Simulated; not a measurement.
# C2H6BCl2N: a spread of methods and bases, part 2 of 2

Gaussian basis; the settings change from run to run. The steps go on from the part before.

## Step 7: B2PLYP/def2-SVPD

The input, in.yaml:

```yaml
crystal:
  periodic: [false, false, false]
  atoms:
    - {symbol: C, position_ang: [-1.271289, -0.447161, 0.237655]}
    - {symbol: N, position_ang: [0.025052, 0.125611, -0.056696]}
    - {symbol: C, position_ang: [1.113455, -0.754504, 0.312063]}
    - {symbol: B, position_ang: [0.204279, 1.377925, -0.627995]}
    - {symbol: Cl, position_ang: [1.815343, 2.025360, -0.964329]}
    - {symbol: Cl, position_ang: [-1.166478, 2.409561, -1.057612]}
    - {symbol: H, position_ang: [-1.400747, -1.389748, -0.304735]}
    - {symbol: H, position_ang: [-1.356759, -0.660271, 1.308492]}
    - {symbol: H, position_ang: [-2.067387, 0.234445, -0.048851]}
    - {symbol: H, position_ang: [1.031951, -1.704006, -0.227574]}
    - {symbol: H, position_ang: [1.077360, -0.972546, 1.384714]}
    - {symbol: H, position_ang: [2.072221, -0.299765, 0.078766]}
basis:
  gaussian: {orbitals: def2-SVPD}
hamiltonian: {xc: {name: B2PLYP}}
```

The run is started by

```
dft run in.yaml --threads 4 --pin off --events-out ev --progress --plain --max-ram 11315MiB
```

The program printed, cut to the lines that bear on the results:

```text
Functional definition: B2PLYP
  name "B2PLYP"
  cite "Grimme, J. Chem. Phys. 124, 034108 (2006) doi:10.1063/1.2148954"
  cite "Becke, Phys. Rev. A 38, 3098 (1988) doi:10.1103/PhysRevA.38.3098"
  cite "Lee, Yang & Parr, Phys. Rev. B 37, 785 (1988) doi:10.1103/PhysRevB.37.785"
[...]
1763 factors; integrals over basis functions are off by at most 9.8e-4 eV
[...]
mean field -29356.39906185 eV, -1078.8277670410 hartree, gradient 5.3e-6 eV, S^2 0.000000; 0 other end points of the search recorded, 0 dependent functions left out
14 core orbitals not correlated: weight in the atoms' cores, before any rotation towards them, 1.000 or more for the frozen orbitals, at most 0.000 for the correlated occupied ones
reference -29356.39924126 eV, -1078.8277736341 hartree; 18, 18 occupied and 150, 150 virtual orbitals, 1763 factors
second order -28.58619146 eV of doubles, -0.00000000 eV of singles
Total energy: -29364.11751295 eV, -1079.1114148872 hartree
```

Run time: 5.5 s. Hardware: 4 threads of Arm Neoverse V2, shared host; peak memory 0.59 GiB.

## Step 8: RPBE/def2-mTZVPP

Set apart from the defaults: coordinates scaled by 0.96, a grid of angular degree 23, D3(BJ) with three-body dispersion, high accuracy, the search for lower states set to full.

The input, in.yaml:

```yaml
crystal:
  periodic: [false, false, false]
  atoms:
    - {symbol: C, position_ang: [-1.220437, -0.429275, 0.228148]}
    - {symbol: N, position_ang: [0.024050, 0.120587, -0.054428]}
    - {symbol: C, position_ang: [1.068917, -0.724324, 0.299581]}
    - {symbol: B, position_ang: [0.196108, 1.322808, -0.602876]}
    - {symbol: Cl, position_ang: [1.742729, 1.944346, -0.925756]}
    - {symbol: Cl, position_ang: [-1.119819, 2.313178, -1.015307]}
    - {symbol: H, position_ang: [-1.344717, -1.334158, -0.292545]}
    - {symbol: H, position_ang: [-1.302489, -0.633861, 1.256153]}
    - {symbol: H, position_ang: [-1.984692, 0.225068, -0.046897]}
    - {symbol: H, position_ang: [0.990673, -1.635846, -0.218471]}
    - {symbol: H, position_ang: [1.034266, -0.933644, 1.329325]}
    - {symbol: H, position_ang: [1.989332, -0.287774, 0.075616]}
basis:
  gaussian: {orbitals: def2-mTZVPP, final_grid: {core_spheres: 8, valence_spheres: 7, degree: 23}}
hamiltonian: {xc: {name: RPBE}, dispersion: d3bjatm}
accuracy: high
scf: {lower_state_search: full}
output: {forces: true}
```

Same command.

The program printed, cut to the lines that bear on the results:

```text
Functional definition: RPBE
  name "RPBE"
  cite "Hammer, Hansen & Nørskov, Phys. Rev. B 59, 7413 (1999) doi:10.1103/PhysRevB.59.7413"
  cite "Perdew, Burke & Ernzerhof, Phys. Rev. Lett. 77, 3865 (1996) doi:10.1103/PhysRevLett.77.3865"
[...]
3480 factors; integrals over basis functions are off by at most 1.3e-8 eV
[...]
mean field -29385.46550364 eV, -1079.8959390748 hartree, gradient 5.7e-8 eV, S^2 0.000000; 0 other end points of the search recorded, 0 dependent functions left out
[...]
reference -29385.46550651 eV, -1079.8959391802 hartree; 32, 32 occupied and 133, 133 virtual orbitals, 3480 factors
Total energy: -29387.11304821 eV, -1079.9564852211 hartree
Atom 0 at    -1.220437    -0.429275     0.228148 Å, force    -0.726760    -0.282034     0.147441 eV/Å
Atom 1 at     0.024050     0.120587    -0.054428 Å, force    -0.058589    -0.409373     0.186104 eV/Å
Atom 2 at     1.068917    -0.724324     0.299581 Å, force     0.621187    -0.455828     0.189363 eV/Å
Atom 3 at     0.196108     1.322808    -0.602876 Å, force     0.163174     1.140151    -0.520231 eV/Å
Atom 4 at     1.742729     1.944346    -0.925756 Å, force     2.335659     0.955871    -0.495550 eV/Å
Atom 5 at    -1.119819     2.313178    -1.015307 Å, force    -1.982430     1.512300    -0.630436 eV/Å
Atom 6 at    -1.344717    -1.334158    -0.292545 Å, force    -0.320913    -1.706876    -0.926603 eV/Å
Atom 7 at    -1.302489    -0.633861     1.256153 Å, force    -0.243674    -0.425728     1.906435 eV/Å
Atom 8 at    -1.984692     0.225068    -0.046897 Å, force    -1.507444     1.146451    -0.477263 eV/Å
Atom 9 at     0.990673    -1.635846    -0.218471 Å, force    -0.067136    -1.740806    -0.916669 eV/Å
Atom 10 at     1.034266    -0.933644     1.329325 Å, force     0.011971    -0.456340     1.914851 eV/Å
Atom 11 at     1.989332    -0.287774     0.075616 Å, force     1.774953     0.722212    -0.377442 eV/Å
Dipole moment:    -0.080498    -0.562446     0.256629 e Å
```

Wall time 6 s (4 threads of Arm Neoverse V2, shared host); peak memory 0.66 GiB.

Largest force 2.572 eV/Å, dipole 2.99 D.

## Step 9: PBE0-DH/def2-TZVPD

Options: atoms shaken by 0.03 Å, finite nuclei.

The input, in.yaml:

```yaml
crystal:
  periodic: [false, false, false]
  atoms:
    - {symbol: C, position_ang: [-1.230552, -0.500441, 0.249065]}
    - {symbol: N, position_ang: [0.005597, 0.120355, -0.079533]}
    - {symbol: C, position_ang: [1.114442, -0.687867, 0.306253]}
    - {symbol: B, position_ang: [0.229723, 1.377555, -0.611609]}
    - {symbol: Cl, position_ang: [1.794245, 1.996233, -0.938908]}
    - {symbol: Cl, position_ang: [-1.165406, 2.428945, -1.018213]}
    - {symbol: H, position_ang: [-1.346814, -1.362265, -0.247772]}
    - {symbol: H, position_ang: [-1.375609, -0.705146, 1.294720]}
    - {symbol: H, position_ang: [-2.064285, 0.181371, -0.049616]}
    - {symbol: H, position_ang: [1.044867, -1.724766, -0.272039]}
    - {symbol: H, position_ang: [1.107186, -0.950090, 1.418654]}
    - {symbol: H, position_ang: [2.120135, -0.269713, 0.072608]}
basis:
  gaussian: {orbitals: def2-TZVPD, nuclear_model: gaussian}
hamiltonian: {xc: {name: PBE0-DH}}
```

The command is unchanged.

The program printed, cut to the lines that bear on the results:

```text
Functional definition: PBE0-DH
  name "PBE0-DH"
  cite "Brémond & Adamo, J. Chem. Phys. 135, 024106 (2011) doi:10.1063/1.3604569"
  cite "Perdew, Burke & Ernzerhof, Phys. Rev. Lett. 77, 3865 (1996) doi:10.1103/PhysRevLett.77.3865"
[...]
1941 factors; integrals over basis functions are off by at most 1.0e-3 eV
[...]
mean field -29370.30309735 eV, -1079.3387309211 hartree, gradient 3.8e-6 eV, S^2 0.000000; 0 other end points of the search recorded, 0 dependent functions left out
14 core orbitals not correlated: weight in the atoms' cores, before any rotation towards them, 1.000 or more for the frozen orbitals, at most 0.000 for the correlated occupied ones
reference -29370.30313460 eV, -1079.3387322900 hartree; 18, 18 occupied and 262, 262 virtual orbitals, 1941 factors
second order -34.28254898 eV of doubles, -0.00000000 eV of singles
Total energy: -29374.58845322 eV, -1079.4962148447 hartree
```

It took 13 s on 4 threads of Arm Neoverse V2, shared host; peak memory 1.1 GiB.

## Step 10: PBE/pcseg-2

Options: charge +1, multiplicity 2.

The input, in.yaml:

```yaml
crystal:
  periodic: [false, false, false]
  atoms:
    - {symbol: C, position_ang: [-1.271289, -0.447161, 0.237655]}
    - {symbol: N, position_ang: [0.025052, 0.125611, -0.056696]}
    - {symbol: C, position_ang: [1.113455, -0.754504, 0.312063]}
    - {symbol: B, position_ang: [0.204279, 1.377925, -0.627995]}
    - {symbol: Cl, position_ang: [1.815343, 2.025360, -0.964329]}
    - {symbol: Cl, position_ang: [-1.166478, 2.409561, -1.057612]}
    - {symbol: H, position_ang: [-1.400747, -1.389748, -0.304735]}
    - {symbol: H, position_ang: [-1.356759, -0.660271, 1.308492]}
    - {symbol: H, position_ang: [-2.067387, 0.234445, -0.048851]}
    - {symbol: H, position_ang: [1.031951, -1.704006, -0.227574]}
    - {symbol: H, position_ang: [1.077360, -0.972546, 1.384714]}
    - {symbol: H, position_ang: [2.072221, -0.299765, 0.078766]}
basis:
  gaussian: {orbitals: pcseg-2}
total_charge: 1
magnetization: {spin_polarized: true, initial_magnetization: 1}
hamiltonian: {xc: {name: PBE}}
```

Same command.

The program printed:

```text
Functional definition: PBE
  name "PBE"
  cite "Perdew, Burke & Ernzerhof, Phys. Rev. Lett. 77, 3865 (1996) doi:10.1103/PhysRevLett.77.3865"
  parent pbe
  parameter kappa = 0.804
  parameter beta = 0.06672455060314922
  exchange = pbe_x(kappa = kappa, mu = beta*pi^2/3)
  correlation = pbe_c(beta = beta)
1502 factors; their error is unknown
mean field evaluation 1: about -29335.6636 eV, gradient 7.7e1 eV
mean field evaluation 2: about -29093.2250 eV, gradient 1.9e2 eV
mean field evaluation 4: about -29355.7508 eV, gradient 4.3e1 eV
mean field evaluation 8: about -29364.5735 eV, gradient 3.1e-1 eV
mean field evaluation 16: about -29364.4989 eV, gradient 2.1e-2 eV
mean field evaluation 32: about -29361.5532 eV, gradient 1.8e1 eV
mean field -29364.49894710 eV, -1079.1254323338 hartree, gradient 8.9e-6 eV, S^2 0.753337; 5 other end points of the search recorded, 0 dependent functions left out
reference -29364.49899476 eV, -1079.1254340852 hartree; 32, 31 occupied and 240, 241 virtual orbitals, 1502 factors
Total energy: -29364.49899476 eV, -1079.1254340852 hartree
```

It took 13 s on 4 threads of Arm Neoverse V2, shared host; peak memory 0.56 GiB.

⟨S²⟩ 0.753.

## Step 11: All runs side by side

| level | charge | multiplicity | geometry | functions | energy (eV) | time |
| --- | --- | --- | --- | --- | --- | --- |
| SVWN5/def2-mTZVP | 0 | 1 | relaxed | 138 | -29268.146 | 0.95 s |
| LC-wPBE/cc-pVTZ-DK | 0 | 1 | scaled | 272 | -29446.549 | 2.5 s |
| B3LYP5/ANO-RCC-VTZP | 0 | 3 | scaled | 272 | -29449.649 | 2.4 min |
| r2SCAN50/aug-cc-pVTZ | 0 | 3 | scaled | 422 | -29376.125 | 77 s |
| SPW92/aug-cc-pVDZ | 1 | 2 | relaxed | 200 | -29257.101 | 7 s |
| B2PLYP/def2-SVPD | 0 | 1 | relaxed | 182 | -29364.118 | 5.5 s |
| RPBE/def2-mTZVPP | 0 | 1 | scaled | 165 | -29387.113 | 6 s |
| PBE0-DH/def2-TZVPD | 0 | 1 | shaken | 294 | -29374.588 | 13 s |
| PBE/pcseg-2 | 1 | 2 | relaxed | 272 | -29364.499 | 13 s |

## Step 12: Results

What follows sums up all 2 parts.

```
                                         quantity                         value
                                             runs                             9
                                         quickest      SVWN5/def2-mTZVP, 0.95 s
                                          slowest  B3LYP5/ANO-RCC-VTZP, 2.4 min
spread of total energies, same state and geometry                       96.0 eV
```

What this shows: Run time spans a factor of 152, from SVWN5/def2-mTZVP to B3LYP5/ANO-RCC-VTZP. The jobs differ in tasks and options as well as level. Total energies at one charge and spin differ by 96 eV between levels, so only differences within one level mean anything.
